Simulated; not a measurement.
A first try at a surface slab of YIn, space group Pm-3m, using the Python package of the program (0.2.0).

The script, `run_slab.py`:
```python
"""Cutting and solving a surface of YIn."""

import dft as az
from ase import Atoms
from ase.build import surface
import numpy as np

FILLING = "Fermi-Dirac"
FUNCTIONAL = "pbesol"
CUTOFF = 80
MAX_SCF = 95

atoms = Atoms(
    ["Y", "In"],
    scaled_positions=[
        [0.5, 0.5, 0.5],
        [0.0, 0.0, 0.0],
    ],
    cell=[
        [3.81, 0.0, 0.0],
        [0.0, 3.81, 0.0],
        [0.0, 0.0, 3.81],
    ],
    pbc=True,
)
# Miller indices count the vectors of the cell as typed
slab = surface(atoms, (1, 1, 1), 4, vacuum=8.0)
slab.pbc = (True, True, False)

print(slab.get_chemical_formula(), "area {:.3f} A^2, cell height {:.2f} A".format(np.linalg.norm(np.cross(slab.cell[0], slab.cell[1])), slab.cell[2, 2]))


def settings(structure):
    return (
        az.Crystal.from_ase(structure).calculation()
        .occupations(FILLING)
        .functional(FUNCTIONAL)
        .basis(CUTOFF)
        .scf(max_iterations=MAX_SCF)
    )


model = settings(slab).kpoints(4, 4, 1).potential().forces()
res = model.run()
rep = res.report

print(f"slab free energy {rep['free_energy_ev']:.4f} eV, Fermi level {rep['fermi_energy_ev']:.3f} eV")

# surface energy from the bulk energy at the same settings
bulk = settings(atoms).kpoints(6, 6, 6).run().report
excess = rep["free_energy_ev"] - bulk["free_energy_ev"] * len(slab) / len(atoms)
area = np.linalg.norm(np.cross(slab.cell[0], slab.cell[1]))
print(f"mean surface energy {excess / (2 * area) * 16.02177:.3f} J/m^2 ({1000 * excess / (2 * area):.1f} meV/A^2)")

v = res.potential()
profile = (v.v_es_ev + (0 if v.v_field_ev is None else v.v_field_ev)).mean(axis=(0, 1))
height = res.lattice.cell_ang[2][2]
print("z (A)   planar potential less the Fermi level (eV)")
for i in range(0, len(profile), max(len(profile) // 24, 1)):
    print(f"{i * height / len(profile):6.2f} {profile[i] - rep['fermi_energy_ev']:9.3f}")
```

`python run_slab.py` gives:
```text
In4Y4 area 25.143 A^2, cell height 23.70 A
DeckWarning: crystal.periodic: the lattice vector that does not repeat stood 0.000° off the slab's normal, 23.699 Å along it as the deck builds it. The run solves the slab on a vector along the [...]
DeckWarning: basis.ecutwfc = 80 eV is below the records' recommended 420 eV, and the density's cutoff is lower with it unless basis.ecutrho_ratio is high enough to keep the records' density cutoff: compare with a run at a higher cutoff
RunWarning: a quarter of the vector that does not repeat or further from a slab's middle the planar density reads 5.17e-4 e/Å³ and 5.44e-3 e/Å² stand there. Where scf.max_iter stopped the SCF, or [...]
RunWarning: The output density's exchange-correlation potential varies sharply where the density is thin. Do not read a vacuum level from v_tot or v_xc, or from such a field of the output density. On [...]
slab free energy -35584.4244 eV, Fermi level -11.319 eV
DeckWarning: basis.ecutrho_ratio 4 (ecutrho = 320 eV, dense FFT grid 12×12×12): the grid does not resolve the core-correction charge of In (measure 1.83 e/Å^2.5), Y (0.20); warned from 0.08. The [...]
mean surface energy 5.431 J/m^2 (339.0 meV/A^2)
z (A)   planar potential less the Fermi level (eV)
  0.00    13.384
  1.63    12.747
  3.27    11.867
  4.90    10.621
  6.53     8.473
  8.17    -6.222
  9.80    -7.037
 11.43    -4.279
 13.07    -5.448
 14.70    -8.588
 16.33    -1.557
 17.97     3.565
 19.60     4.996
 21.23     5.978
 22.87     6.703
 24.50     7.236
 26.13     7.622
 27.77     7.883
 29.40     8.044
 31.03     8.877
 32.66    14.495
 34.30    14.383
 35.93    14.171
 37.56    13.848
```
(Warnings from the package without file and line, shortened.)

The script ran to its end, but the result can't be trusted. Why?

The fault: the plane-wave cutoff is far below what the potentials need. Mended:

```diff
--- before
+++ after
@@ -9,3 +9,2 @@
 FUNCTIONAL = "pbesol"
-CUTOFF = 80
 MAX_SCF = 95
@@ -37,3 +36,3 @@
         .functional(FUNCTIONAL)
-        .basis(CUTOFF)
+        .basis(19 * az.Ha)
         .scf(max_iterations=MAX_SCF)
```

With that change:

Running `python run_slab.py` prints:
```text
In4Y4 area 25.143 A^2, cell height 23.70 A
DeckWarning: crystal.periodic: the lattice vector that does not repeat stood 0.000° off the slab's normal, 23.699 Å along it as the deck builds it. The run solves the slab on a vector along the [...]
RunWarning: The input density's exchange-correlation potential varies sharply where the density is thin. Do not read a vacuum level from v_tot or v_xc, or from such a field of the output density. On [...]
slab free energy -37282.2558 eV, Fermi level -3.327 eV
mean surface energy 1.238 J/m^2 (77.2 meV/A^2)
z (A)   planar potential less the Fermi level (eV)
  0.00     4.139
  1.57     4.139
  3.14     4.139
  4.70     4.130
  6.27     3.782
  7.84    -3.457
  9.41    -6.092
 10.98    -6.159
 12.54    -5.563
 14.11    -5.975
 15.68    -5.243
 17.25     1.783
 18.82     2.471
 20.38     2.513
 21.95     2.515
 23.52     2.515
 25.09     2.515
 26.65     2.515
 28.22     2.515
 29.79     2.515
 31.36     3.164
 32.93     4.139
 34.49     4.139
 36.06     4.139
 37.63     4.139
```
(Warnings from the package without file and line, shortened.)

Total energies depend on the potentials; only differences at equal settings carry meaning. A total without «per atom» is that of the cell as typed. The run is spin-unpolarised. For a metal this k-point mesh is coarse: on a finer one energies can move by several to tens of meV an atom and pressures by half a GPa or more, differences at one mesh by less. Only differences from the Fermi energy are physical; the zero of the scale is a convention. The structure is a deposited one; some such entries were measured under pressure or heat, so a shift against it needn't be the functional's error alone. The slab is thin and cut from the structure as given; a cut can leave two unlike or polar faces, and the surface energy is then their mean. Miller indices refer to the vectors of the cell as typed, and the lattice isn't relaxed for this functional, so relaxation and surface energy can hold strain. The whole script took 33 s on 1 thread of Arm Neoverse V2 (shared host), peak memory 1.3 GiB.

(Lines on the test bed's own set-up are left out of the output.)
